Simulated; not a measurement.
# Ti3H: one candidate of a structure search, part 2 of 2

The task: take a trial cell of Ti3H to zero force and stress.

DFT PBE, scalar-relativistic, plane waves, PAW.

### Step 5. Relaxation on the finer mesh

The end of the coarse run is made exact in the group found at a tolerance of 0.06 Å and reduced to its primitive cell.

File input.yaml:

```yaml
crystal:
  lattice:
    - [0.0, 3.064793085, 3.064793085]
    - [3.064793085, 0.0, 3.064793085]
    - [3.064793085, 3.064793085, 0.0]
  atoms:
    - { symbol: Ti, position: [0.25, 0.25, 0.25], spin: 0.24 }
    - { symbol: Ti, position: [0.75, 0.75, 0.75], spin: 0.24 }
    - { symbol: Ti, position: [0.5, 0.5, 0.5], spin: 0.81 }
    - { symbol: H, position: [0.0, 0.0, 0.0] }
basis:
  ecutwfc: 420
kpoints:
  mp_grid: { grid: [14, 14, 14] }
hamiltonian:
  xc: pbe
scf:
  occupations: { method: gaussian, width: 0.1 }
output:
  forces: true
  stress: true
  eigenvalues: true
  populations: true
  write_density: true
  write_potential: true
  elf: true
  volumetric_format: npy
magnetization:
  spin_polarized: true
relax:
  adjacent_minimum: "off"
  f_tol: 0.01
  max_steps: 80
  cell: { stress_tol: 0.05 }
```

Command:

```
$ dft run input.yaml --threads 1 --pin off --max-ram 2560MiB --backend cpu --events-out ev --progress --plain --runs-dir out
```

What it wrote:

```text
Warning: RAYON_NUM_THREADS=1 ignored (pool sized by the plan → 1); use --threads N
Engine: dft, x86_64-unknown-linux-gnu
Pseudopotentials: kind: paw
Pseudopotential: Ti, paw, valence charge 12, recommended cutoff 420 eV (normal), Ti.paw
Pseudopotential: H, paw, valence charge 1, recommended cutoff 420 eV (normal), H.paw
Functional definition: PBE
  parameter kappa = 0.804
  parameter beta = 0.06672455060314922
  exchange = pbe_x(kappa = kappa, mu = beta*pi^2/3)
  correlation = pbe_c(beta = beta)
Crystal: 4 atoms, lattice volume = 57.575 Å³
Basis set: ecut = 420 eV, 1139 PW (Γ), exchange–correlation on 60×60×60 points (8 copies of the dense FFT grid, shifted against one another)
Bands: 24, of which v1, the nominal top of the filled ones, is band 19 counted from 1 (18 counted from 0)
Symmetry: 48 space group operations
Space group: Fm-3m (ITA 225), of the structure as read, at distance tolerance 3.9e-5 Å
Magnetic group: BNS 225.116 (UNI 1618), of the structure as read, at distance tolerance 3.9e-5 Å
k-points: 104 of 2744
Non-local potential: Ti, projectors of the file, l = 0: 3, l = 1: 2, l = 2: 3, l = 3: 1
Non-local potential: H, projectors of the file, l = 0: 2, l = 1: 1
PAW form: soft (Blöchl's): semilocal exchange-correlation on the pseudo side does not see the compensation charge
PAW one-centre angular grid: Ti, 590 points (default); XC on 64 Gauss nodes
PAW one-centre angular grid: H, 110 points (default); XC on 64 Gauss nodes
Initial density: superposition of atomic densities (chi_scale 0.1, normalization cell, long waves kept (reshape's long-wave potential 0.00 eV rms))
Starting moments: Σ|m| = 1.29 μB on 3 of 4 sites
Initial wavefunctions: pseudopotential atomic-orbital guess
Functional: x = pbe(κ = 0.804, μ = 0.2195149727645171), c = pbe(β = 0.06672455060314922)
SCF iter   1: F=—  HF=-7510.581464 eV  |F-HF|=—  |Δ(HF+E_count)|=         —  Δρ=2.23e-2 (↑2.23e-2 ↓1.84e-2)  dr2=1.22e0  dr2_m=2.31e-2  M=1.235 μB ∫|m|=1.244 μB  β_m=0.30  ethr=3.10e-3  ⟨swp⟩=4.0  Hψ=16632  notcnv=0
Mixer restart at iter 1: flushing history
preconditioner: auto → Kerker (q_TF=auto, 2.534 Å⁻¹)  [metal: Δε(μ)=0.003 eV  Ē_g=3.172 eV  σ=0.100 eV  W_gap=0.02  n_scr=14 (ndim 8)  ℏωp=17.6 eV  f_vac=0.000  D(μ)=7.49/eV (n_scr^D=112)]
spin=Collinear: Kerker preconditioning applied to the charge; magnetization (m = ρ↑ − ρ↓) channel mixes plain (no charge-response kernel on spin).
SCF iter   2: F=—  HF=-7511.018704 eV  |F-HF|=—  |Δ(HF+E_count)|=   4.37e-1  Δρ=1.46e-2 (↑1.46e-2 ↓1.18e-2)  dr2=5.68e-1  dr2_m=1.25e-2  M=1.261 μB ∫|m|=1.272 μB  β_m=0.54  ethr=3.10e-3  ⟨swp⟩=2.0  Hψ=7541  notcnv=0  defer=55
SCF iter   3: F=—  HF=-7511.716173 eV  |F-HF|=—  |Δ(HF+E_count)|=   6.97e-1  Δρ=6.27e-3 (↑6.27e-3 ↓4.58e-3)  dr2=8.55e-2  dr2_m=1.64e-3  M=1.300 μB ∫|m|=1.319 μB  β_m=0.77  ethr=1.53e-3  ⟨swp⟩=2.4  Hψ=7994  notcnv=0  defer=59
SCF iter   4: F=—  HF=-7511.771838 eV  |F-HF|=—  |Δ(HF+E_count)|=         —  Δρ=3.08e-3 (↑3.08e-3 ↓1.80e-3)  dr2=2.12e-2  dr2_m=7.24e-4  M=1.355 μB ∫|m|=1.378 μB  β_m=0.77  ethr=2.31e-4  ⟨swp⟩=2.1  Hψ=8752  notcnv=0  defer=77
Mixer restart at iter 4: flushing history
SCF iter   5: F=—  HF=-7511.770168 eV  |F-HF|=—  |Δ(HF+E_count)|=   1.67e-3  Δρ=2.24e-3 (↑2.24e-3 ↓1.62e-3)  dr2=8.59e-3  dr2_m=1.71e-4  M=1.376 μB ∫|m|=1.399 μB  β_m=0.67  ethr=5.74e-5  ⟨swp⟩=2.1  Hψ=7796  notcnv=0  defer=79
SCF iter   6: F=—  HF=-7511.774311 eV  |F-HF|=—  |Δ(HF+E_count)|=   4.14e-3  Δρ=9.35e-4 (↑9.35e-4 ↓7.94e-4)  dr2=1.40e-3  dr2_m=1.97e-4  M=1.392 μB ∫|m|=1.416 μB  β_m=0.83  ethr=2.32e-5  ⟨swp⟩=2.4  Hψ=7739  notcnv=0  defer=77
SCF iter   7: F=—  HF=-7511.774276 eV  |F-HF|=—  |Δ(HF+E_count)|=   3.50e-5  Δρ=4.55e-4 (↑4.55e-4 ↓4.15e-4)  dr2=6.25e-5  dr2_m=8.67e-5  M=1.432 μB ∫|m|=1.457 μB  β_m=0.92  ethr=3.77e-6  ⟨swp⟩=2.1  Hψ=6192  notcnv=0  defer=77
SCF iter   8: F=—  HF=-7511.774316 eV  |F-HF|=—  |Δ(HF+E_count)|=   3.99e-5  Δρ=2.64e-4 (↑2.44e-4 ↓2.64e-4)  dr2=2.86e-5  dr2_m=2.77e-5  M=1.457 μB ∫|m|=1.483 μB  β_m=0.96  ethr=1.69e-7  ⟨swp⟩=2.2  Hψ=8890  notcnv=0  defer=77
SCF iter   9: F=—  HF=-7511.774341 eV  |F-HF|=—  |Δ(HF+E_count)|=   2.49e-5  Δρ=2.27e-4 (↑2.27e-4 ↓8.45e-5)  dr2=3.98e-5  dr2_m=9.21e-6  M=1.480 μB ∫|m|=1.506 μB  β_m=0.98  ethr=7.72e-8  ⟨swp⟩=2.0  Hψ=8599  notcnv=0  defer=77
SCF iter  10: F=—  HF=-7511.774350 eV  |F-HF|=—  |Δ(HF+E_count)|=   8.71e-6  Δρ=5.12e-5 (↑4.65e-5 ↓5.12e-5)  dr2=6.32e-6  dr2_m=3.14e-7  M=1.492 μB ∫|m|=1.518 μB  β_m=0.99  ethr=7.72e-8  ⟨swp⟩=2.0  Hψ=7791  notcnv=0  defer=77
SCF iter  11: F=—  HF=-7511.774354 eV  |F-HF|=—  |Δ(HF+E_count)|=   4.25e-6  Δρ=1.64e-5 (↑1.34e-5 ↓1.64e-5)  dr2=4.96e-7  dr2_m=3.69e-8  M=1.496 μB ∫|m|=1.522 μB  β_m=0.99  ethr=1.71e-8  ⟨swp⟩=1.9  Hψ=6135  notcnv=0  defer=77
SCF iter  12: F=—  HF=-7511.774354 eV  |F-HF|=—  |Δ(HF+E_count)|=   2.05e-7  Δρ=2.77e-6 (↑2.77e-6 ↓1.84e-6)  dr2=9.97e-9  dr2_m=1.45e-9  M=1.497 μB ∫|m|=1.524 μB  β_m=1.00  ethr=1.34e-9  ⟨swp⟩=2.4  Hψ=7502  notcnv=0  defer=77
SCF iter  13: F=-7511.774354 eV  HF=-7511.774354 eV  |F-HF|=4.74e-10  |Δ(HF+E_count)|=   2.56e-9  Δρ=5.76e-7 (↑5.76e-7 ↓2.71e-7)  dr2=5.72e-10  dr2_m=1.91e-11  M=1.498 μB ∫|m|=1.524 μB  ethr=2.69e-11  ⟨swp⟩=5.7  Hψ=24927  notcnv=0
SCF 1 converged in 13 iterations: F = -7511.774354 eV  dr2 = 5.72e-10
relax step   1: F+E_penalty+E_count = -7511.77435430 eV  Δ(F+E_penalty+E_count) = +0.000e0 eV  max|allowed force component| = 5.089e-17 eV/Å  Δτ_max = 0.0000 Å  P = +1.275 GPa  Ω = 57.575 Å³  (13 SCF iters, dr2 threshold 1.00e-7 eV, accepted)
[... 22 lines left out ...]
relax step   2: F+E_penalty+E_count = -7511.77839595 eV  Δ(F+E_penalty+E_count) = -4.042e-3 eV  max|allowed force component| = 2.498e-16 eV/Å  Δτ_max = 0.0000 Å  P = +0.095 GPa  Ω = 58.592 Å³  energy of the carried Pulay correction = -2.528e-4 eV  (12 SCF iters, dr2 threshold 4.00e-7 eV, accepted)
[... 14 lines left out ...]
relax step   3: F+E_penalty+E_count = -7511.77840117 eV  Δ(F+E_penalty+E_count) = -5.216e-6 eV  max|allowed force component| = 2.220e-16 eV/Å  Δτ_max = 0.0000 Å  P = +0.003 GPa  Ω = 58.676 Å³  energy of the carried Pulay correction = -2.734e-4 eV  (9 SCF iters, dr2 threshold 2.28e-8 eV, accepted)
[... 13 lines left out ...]
relax step   4: F+E_penalty+E_count = -7511.77866658 eV  Δ(F+E_penalty+E_count) = -2.654e-4 eV  max|allowed force component| = 2.174e-16 eV/Å  Δτ_max = 0.0000 Å  P = +0.003 GPa  Ω = 58.676 Å³  stress off target by 2.78e-3 GPa  SCF on the basis re-selected at this cell (its energy is not comparable with the rows above)  (9 SCF iters)
basis re-selected at this cell: Δ(F+E_penalty+E_count) = -2.654e-4 eV, ΔP = -0.000 GPa vs the last step (what re-selecting the basis moved, of the pressure what is left beyond the Pulay correction that the steps carried, after the strain that the cell walked since its last selection, with what the two solves' SCF thresholds leave and, on support functions, any second-order correction that the steps lacked; it is no measure of the basis error at this ecutwfc). This SCF's stress stands 2.78e-3 GPa from its target on what of the cell is left free (relax.cell.stress_tol is 5.00e-2 GPa) and its largest allowed force component is 2.17e-16 eV/Å (relax.f_tol is 1.00e-2 eV/Å): within both
SCF converged after 9 iterations
Magnetization: 1.7668 μB (19.3834 up, 17.6166 down)
Absolute magnetization: 1.7984 μB (∫|ρ↑−ρ↓|, with the PAW one-centre terms)
Spin contamination: 0.0420 ħ² per cell (⟨S²⟩ above its minimum at these occupations)
Per-site moments (μB) at R_I (Å): [(0.2727352818935466, 1.1017889720944738), (0.2727352818935459, 1.101788972094473), (0.8056041095705568, 1.1017889720944736), (-0.003095176632927524, 1.101788972094473)]
Free energy (F): -7511.778667 eV
Harris-Foulkes:  -7511.778667 eV  (|F-HF|=1.36e-11)
Internal energy: -7511.747324 eV  (E = F + TS)
E sigma→0 (E₀):  -7511.762995 eV
Entropy (-TS):   -0.031343 eV (-7.836 meV/atom)
Fermi energy:    11.809767 eV
--- Per-component energies (eV) ---
  E_band       = -510.921630
  E_kinetic    = 833.837441
  E_local      = -2782.659375  (includes V_loc(G=0)·N_el)
  E_nonlocal   = 31.290685
  E_hartree    = 1150.793389
  E_xc         = -300.165534
  E_vxc        = -375.923000  (∫ρ·V_xc dr)
  E_paw        = -3146.724367  (= ΣΔE_a)
  E_vpaw       = -519.053674  (= ΣTr[D̂ρ^β])
  E_aug_tail   = -0.000452  (compensation charges beyond the density's cutoff)
  E_ewald      = -3298.119112
  E_smearing   = -0.031343  (= −TS)
  E_closure    = 0.000000  (closes the sum)
  Σ components = -7511.778667   (vs F -7511.778667, Δ=0.00e0)
--- Forces (eV/Å), atoms counted from 1 ---
  atom   1  Ti     0.00000000     0.00000000     0.00000000
  atom   2  Ti    -0.00000000    -0.00000000    -0.00000000
  atom   3  Ti     0.00000000     0.00000000     0.00000000
  atom   4  H      0.00000000    -0.00000000    -0.00000000
  max |Σ_I F_I| component: 1.85e-17 eV/Å
--- Stress (GPa, compression-positive) ---
        0.002782      -0.000000      -0.000000
       -0.000000       0.002782      -0.000000
       -0.000000      -0.000000       0.002782
  P = ⅓ Tr σ = 0.0028 GPa (0.028 kbar)
--- Band table (eV; the first three rows and the last of 208) ---
  k-point 0 ↑: bands = ["-44.9018", "-44.7907", "-44.3807", "-21.2171", "-21.2171", "-21.2171", "-21.2072", "-21.2072", "-21.2072", "-20.6214", "-20.6214", "-20.6214", "4.7762", "10.0098", "10.0098", "10.8731", "10.8731", "10.8731", "11.5844", "11.5844", "11.5844", "13.1686", "14.5977", "14.5977"]
  k-point 1 ↑: bands = ["-44.8995", "-44.7914", "-44.3823", "-21.2566", "-21.2377", "-21.2377", "-21.1884", "-21.1884", "-21.1633", "-20.6265", "-20.6197", "-20.6197", "4.8408", "10.0301", "10.0301", "10.7232", "10.9049", "10.9049", "11.5783", "11.5783", "11.5932", "13.3123", "14.4807", "14.5099"]
  k-point 2 ↑: bands = ["-44.8927", "-44.7937", "-44.3870", "-21.2902", "-21.2625", "-21.2625", "-21.1684", "-21.1684", "-21.1187", "-20.6394", "-20.6148", "-20.6148", "5.0304", "10.0924", "10.0924", "10.4070", "10.9873", "10.9873", "11.5419", "11.5692", "11.5692", "13.6044", "14.2648", "14.2900"]
  k-point 103 ↓: bands = ["-44.5796", "-44.5749", "-43.7073", "-21.1359", "-21.0016", "-20.9935", "-20.9253", "-20.7666", "-20.7615", "-20.0001", "-19.9673", "-19.9216", "7.0416", "9.8774", "10.0315", "10.5692", "11.8075", "12.1694", "12.2128", "12.2458", "12.7235", "12.9958", "13.1351", "14.0847"]
--- Relaxed structure (3 steps of the walk, 3 accepted, 1 SCFs on fresh bases) ---
  F+E_penalty+E_count = -7511.77866658 eV   max|allowed force component| = 2.174e-16 eV/Å   (the final SCF, on the basis selected at the relaxed cell)
  cell:  # Å, volume = 58.6761 Å³
    - [1.9107645123358462e-34, 3.084209258806814, 3.084209258806814]
    - [3.084209258806814, 1.6559959106910668e-34, 3.084209258806814]
    - [3.084209258806814, 3.084209258806814, 2.038148813158236e-34]
  atoms:
    - { symbol: Ti, position: [0.25, 0.25, 0.25] }
    - { symbol: Ti, position: [0.7500000000000001, 0.7500000000000001, 0.7500000000000001] }
    - { symbol: Ti, position: [0.5, 0.5, 0.5] }
    - { symbol: H, position: [-2.952857063141875e-34, 2.2535728893069574e-34, 3.002769404348755e-34] }
--- Löwdin populations: 4 sites ---
  site symbol       q [e]    m [muB]
     0     Ti     11.7948     0.3437
     1     Ti     11.7948     0.3437
     2     Ti     12.0753     1.0479
     3      H      1.0861    -0.0138
  spilling = 0.006730 (of n_electrons = 37.000000)
```

Wall time 3.4 min (1 thread of Intel Xeon at 2.50GHz (Skylake/Cascade Lake), shared host); peak memory 0.56 GiB.

Step by step:

| step | energy from step 1 (eV/cell) | largest force component (eV/Å) | pressure (GPa) | volume (Å³) |
| --- | --- | --- | --- | --- |
| 1 | 0.0000 | 0.0000 | 1.28 | 57.57 |
| 2 | -0.0040 | 0.0000 | 0.10 | 58.59 |
| 3 | -0.0040 | 0.0000 | 0.00 | 58.68 |
| 4 | -0.0043 | 0.0000 | 0.00 | 58.68 |

Step 1 is the start. Step 4 repeats the geometry before it on a plane-wave basis chosen anew for that cell, so its energy need not be comparable with the rows above.

Lengths and angles in the start's conventional setting:

|  | before | after | change |
| --- | --- | --- | --- |
| a (Å) | 6.130 | 6.168 | +0.6 % |
| b (Å) | 6.130 | 6.168 | +0.6 % |
| c (Å) | 6.130 | 6.168 | +0.6 % |
| volume (Å³/atom) | 14.39 | 14.67 | +1.9 % |
| shortest distance (Å) | 2.654 | 2.671 | +0.6 % |
| space group (0.01 Å) | Fm-3m | Fm-3m | same |

Forces and stress were held to the start's 48 operations: a distortion of lower symmetry was not tested.

By site:

```csv
atom,moment in the atom's sphere (μB),Löwdin electrons
Ti1,0.27,11.79
Ti2,0.27,11.79
Ti3,0.81,12.08
H4,0.00,1.09
```

The Löwdin counts miss 0.25 of the 37 electrons, which the atomic orbitals do not span, so they are no charges.

Axes a, b and c in the maps are those of this run's conventional cell (a, b, c = 6.168, 6.168, 6.168 Å).

Density in a lattice plane of the grid's cell (edges 6.17 and 6.17 Å, at 0.000 of the third edge), which holds Ti and H.

Values in e/Å³, 12 rows by 12 columns:
```
 0.35  0.20  0.13  0.15  0.26  1.91  5.05  1.91  0.26  0.15  0.13  0.20
 0.13  0.13  0.13  0.17  0.21  0.26  0.33  0.26  0.21  0.17  0.13  0.13
 0.14  0.15  0.17  0.19  0.17  0.15  0.14  0.15  0.17  0.19  0.17  0.15
 0.33  0.26  0.21  0.17  0.13  0.13  0.13  0.13  0.13  0.17  0.21  0.26
 5.05  1.91  0.26  0.15  0.13  0.20  0.35  0.20  0.13  0.15  0.26  1.91
10.38  5.05  0.33  0.14  0.13  0.35  1.29  0.35  0.13  0.14  0.33  5.05
 5.05  1.91  0.26  0.15  0.13  0.20  0.35  0.20  0.13  0.15  0.26  1.91
 0.33  0.26  0.21  0.17  0.13  0.13  0.13  0.13  0.13  0.17  0.21  0.26
 0.14  0.15  0.17  0.19  0.17  0.15  0.14  0.15  0.17  0.19  0.17  0.15
 0.13  0.13  0.13  0.17  0.21  0.26  0.33  0.26  0.21  0.17  0.13  0.13
 0.35  0.20  0.13  0.15  0.26  1.91  5.05  1.91  0.26  0.15  0.13  0.20
 1.29  0.35  0.13  0.14  0.33  5.05 10.38  5.05  0.33  0.14  0.13  0.35
```
Columns run along the first of these edges and rows up along the second, over one cell in 12 and 12 even steps from the bottom left corner. Atoms in the plane (fractional): Ti at (0.00, 0.50), Ti at (0.50, 1.00), H at (0.00, 0.00), H at (0.50, 0.50).

ELF in the same plane.

Ten even steps from ' ' (0.00) to '@' (1.00):
```
@@@@%%++------::..--++==--==++--..::------++%%@@
%%##++------==--::::==++++++==::::--==------++##
====--------====--::..........::--====--------==
------------========::......::========----------
------==============----------==============----
....::========----------------------========::..
......::--====--------======--------====--::....
++++==::::--==------++##%%##++------==--::::==++
--==++--..::------++%%@@@@@@%%++------::..--++==
  ::++--....----==**%%@@@@@@%%**==----....--++::
--==++--..::------++%%@@@@@@%%++------::..--++==
++++==::::--==------++##%%##++------==--::::==++
......::--====--------======--------====--::....
....::========----------------------========::..
------==============----------==============----
------------========::......::========----------
====--------====--::..........::--====--------==
%%##++------==--::::==++++++==::::--==------++##
@@@@%%++------::..--++==--==++--..::------++%%@@
@@@@%%**==----....--++::  ::++--....----==**%%@@
```
Columns run along the first of these edges and rows up along the second, over one cell in 24 and 20 even steps from the bottom left corner. Atoms in the plane (fractional): Ti at (0.00, 0.50), Ti at (0.50, 1.00), H at (0.00, 0.00), H at (0.50, 0.50).

Both are smooth fields of the valence electrons: close to the nuclei they are not physical.

Spin density (up less down) in a lattice plane of the grid's cell (edges 6.17 and 6.17 Å, at 0.000 of the third edge), which holds Ti and H.

Ten even steps from ' ' (-0.03 e/Å³) to '@' (0.68 e/Å³):
```
                  ..--++**++--..                
                  ..::::..::::..                
                    ..      ..                  
                                                
                                                
                                                
    ..                                      ..  
..::::..                                  ..::::
**++--..                                  ..--++
@@##::                                      ::##
**++--..                                  ..--++
..::::..                                  ..::::
    ..                                      ..  
                                                
                                                
                                                
                    ..      ..                  
                  ..::::..::::..                
                  ..--++**++--..                
                    ::##@@##::                  
```
Columns run along the first of these edges and rows up along the second, over one cell in 24 and 20 even steps from the bottom left corner. Atoms in the plane (fractional): Ti at (0.00, 0.50), Ti at (0.50, 1.00), H at (0.00, 0.00), H at (0.50, 0.50).

The highest ELF values outside the cores: 1.00 at H; 0.52 between the atoms, 1.6 Å from Ti.

### Step 6. Changed: ecutwfc 22.0 Ry

File input.yaml:

```yaml
crystal:
  lattice:
    - [0.0, 3.0842092588, 3.0842092588]
    - [3.0842092588, 0.0, 3.0842092588]
    - [3.0842092588, 3.0842092588, 0.0]
  atoms:
    - { symbol: Ti, position: [0.25, 0.25, 0.25], spin: 0.24 }
    - { symbol: Ti, position: [0.75, 0.75, 0.75], spin: 0.24 }
    - { symbol: Ti, position: [0.5, 0.5, 0.5], spin: 0.81 }
    - { symbol: H, position: [0.0, 0.0, 0.0] }
basis:
  ecutwfc: "22.0 Ry"
kpoints:
  mp_grid: { grid: [14, 14, 14] }
hamiltonian:
  xc: pbe
scf:
  occupations: { method: gaussian, width: 0.1 }
output:
  forces: true
  eigenvalues: true
  stress: true
magnetization:
  spin_polarized: true
```

Command:

```
$ dft run input.yaml --threads 1 --pin off --max-ram 2560MiB --backend cpu --events-out ev --progress --plain --runs-dir out
```

What it wrote (excerpt; [...] marks lines left out):

```text
Warning: basis.ecutwfc = 299.325248705868 eV is below the records' recommended 420 eV, and the density's cutoff is lower with it unless basis.ecutrho_ratio is high enough to keep the records' density cutoff: compare with a run at a higher cutoff
Warning: RAYON_NUM_THREADS=1 ignored (pool sized by the plan → 1); use --threads N
[...]
Pseudopotentials: kind: paw
Pseudopotential: Ti, paw, valence charge 12, recommended cutoff 420 eV (normal), Ti.paw
Pseudopotential: H, paw, valence charge 1, recommended cutoff 420 eV (normal), H.paw
Functional definition: PBE
[...]
Crystal: 4 atoms, lattice volume = 58.676 Å³
Basis set: ecut = 299.325248705868 eV, 701 PW (Γ), exchange–correlation on 50×50×50 points (8 copies of the dense FFT grid, shifted against one another)
Bands: 24, of which v1, the nominal top of the filled ones, is band 19 counted from 1 (18 counted from 0)
Symmetry: 48 space group operations
Space group: Fm-3m (ITA 225), of the structure as read, at distance tolerance 3.9e-5 Å
[...]
SCF converged after 13 iterations
Magnetization: 1.7352 μB (19.3676 up, 17.6324 down)
Absolute magnetization: 1.7672 μB (∫|ρ↑−ρ↓|, with the PAW one-centre terms)
Spin contamination: 0.0421 ħ² per cell (⟨S²⟩ above its minimum at these occupations)
Per-site moments (μB) at R_I (Å): [(0.26567644917444383, 1.1017889720920393), (0.26567644917444366, 1.101788972092039), (0.7964746327905841, 1.1017889720920393), (-0.003109545665423302, 1.101788972092039)]
Free energy (F): -7511.387465 eV
[...]
E sigma→0 (E₀):  -7511.371854 eV
Entropy (-TS):   -0.031222 eV (-7.806 meV/atom)
Fermi energy:    11.798070 eV
[...]
--- Forces (eV/Å), atoms counted from 1 ---
  atom   1  Ti     0.00000000    -0.00000000     0.00000000
  atom   2  Ti     0.00000000    -0.00000000    -0.00000000
  atom   3  Ti     0.00000000    -0.00000000    -0.00000000
  atom   4  H     -0.00000000    -0.00000000    -0.00000000
[...]
--- Stress (GPa, compression-positive) ---
       -0.239784      -0.000000       0.000000
       -0.000000      -0.239784       0.000000
        0.000000       0.000000      -0.239784
  P = ⅓ Tr σ = -0.2398 GPa (-2.398 kbar)
--- Band table (eV; the first three rows and the last of 208) ---
[... band rows left out ...]
[...]
```

Wall time 37 s (1 thread of Intel Xeon at 2.50GHz (Skylake/Cascade Lake), shared host); peak memory 0.49 GiB.

```csv
run,ending,energy change,pressure (GPa),gap (eV),abs. moment (μB),force (eV/Å),cycles,time
step 5,converged,0,0.0,0.00,1.80,0.00,-,3.4 min
variant,converged,+97.8 meV/atom,-0.2,0.00,1.77,0.00,13,37 s
```

Changing the cutoff moves the energy by +97.8 meV/atom. The lower cutoff gives the higher energy: the smaller basis describes the state less well. The log warns that the cutoff is under what these potentials recommend, so the shift is basis error. These settings are too coarse to quote as the system's properties.

### Step 7. Outcome

This closing draws on all 2 parts. Changes of volume or cell count from the first structure of part 1.

| quantity | value |
| --- | --- |
| symmetry at the end (tolerance 0.05 Å) | space group Fm-3m (No. 225) |
| conventional cell | a = 6.168 Å, b = 6.168 Å, c = 6.168 Å, α = 90.00°, β = 90.00°, γ = 90.00° |
| volume | 14.67 Å³/atom |
| energy over the elements (uncorrected; H, N, O, F and Cl as molecules) | +0.78 eV/atom |
| gap on the mesh | none (metal) |
| total moment | 1.77 μB/cell |

**Reading.** The space group Fm-3m (No. 225) is kept, and the volume per atom grows by 14.9 % from the first guess. The formation energy is positive, so the separate elements lie lower. No finished test with a distortion of lower symmetry is shown, so the end may be a saddle point. Other magnetic orders were not searched.
